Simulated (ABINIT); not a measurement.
HfTaNO3:

```
CELL_PARAMETERS angstrom
3.52345 0.00000 0.00000
0.00000 3.58959 0.00000
0.00000 0.00000 5.29425
ATOMIC_POSITIONS crystal
Ta 0.50000 0.50000 0.76067
Hf 0.00000 0.00000 0.23807
O 0.00000 0.50000 0.05921
O 0.50000 0.00000 0.43836
O 0.00000 0.50000 0.57461
N 0.50000 0.00000 0.92908
```

The cell comes from a database or a generator and needn't be the stable form of this composition.

| Property | Result |
| --- | --- |
| Program | ABINIT 10.8.3 (patched build) |
| Task | relaxation of cell and atoms |
| Functional | LDA |
| Potentials or basis | JTH PAW LDA v2.0 |
| Cutoff | 707 eV |
| k mesh | 5 × 5 × 3 |
| Occupations | fermi-dirac, width 0.05 eV |
| Spin | no spin polarisation |

At the start: pressure -15.0 GPa; volume 11.16 Å³/atom.

**Question.** How do energy, volume and symmetry change on relaxing?

**Answer.** Over 14 steps the energy falls by 34.9 meV/atom and the volume is 10.40 Å³/atom (-6.8 %); space group Pmm2 (No. 25, to 0.05 Å).

The path:
| step | energy change (eV) | largest force (eV/Å) | pressure (GPa) | volume (Å³) |
| --- | --- | --- | --- | --- |
| 1 | 0.0000 | 0.3313 | -14.98 | 66.96 |
| 2 | -0.1746 | 0.1959 | -2.96 | 63.94 |
| 3 | -0.1839 | 0.2753 | 0.09 | 63.21 |
| 4 | -0.1878 | 0.2838 | 0.61 | 63.03 |
| 5 | -0.1995 | 0.2814 | 1.27 | 62.51 |
| 6 | -0.2037 | 0.2046 | 0.74 | 62.45 |
| 7 | -0.2076 | 0.1038 | -0.15 | 62.48 |
| 8 | -0.2089 | 0.0982 | -0.33 | 62.47 |
| 9 | -0.2093 | 0.0704 | -0.17 | 62.43 |
| 10 | -0.2094 | 0.0425 | 0.00 | 62.40 |
| 11 | -0.2095 | 0.0153 | 0.10 | 62.38 |
| 12 | -0.2096 | 0.0071 | 0.11 | 62.38 |
| 13 | -0.2096 | 0.0104 | 0.05 | 62.39 |
| 14 | -0.2096 | 0.0055 | 0.00 | 62.39 |

Final structure:
```yaml
crystal:
  lattice:
    - [3.47177, 0.00000, 0.00000]
    - [0.00000, 3.51101, 0.00000]
    - [0.00000, 0.00000, 5.11858]
  atoms:
    - { symbol: Ta, position: [0.50000, 0.50000, 0.76058] }
    - { symbol: Hf, position: [0.00000, 0.00000, 0.24105] }
    - { symbol: O, position: [0.00000, 0.50000, 0.04996] }
    - { symbol: O, position: [0.50000, 0.00000, 0.44734] }
    - { symbol: O, position: [0.00000, 0.50000, 0.56458] }
    - { symbol: N, position: [0.50000, 0.00000, 0.93650] }
```

Caveat: the atomic spheres overlap.

Timing: the LDA cell relaxation behind this (6 atoms in its input) took 19 min of wall time on one thread of Arm Neoverse V1. Launch command: `abinit run.abi > log 2>&1`. The host was shared with other jobs.
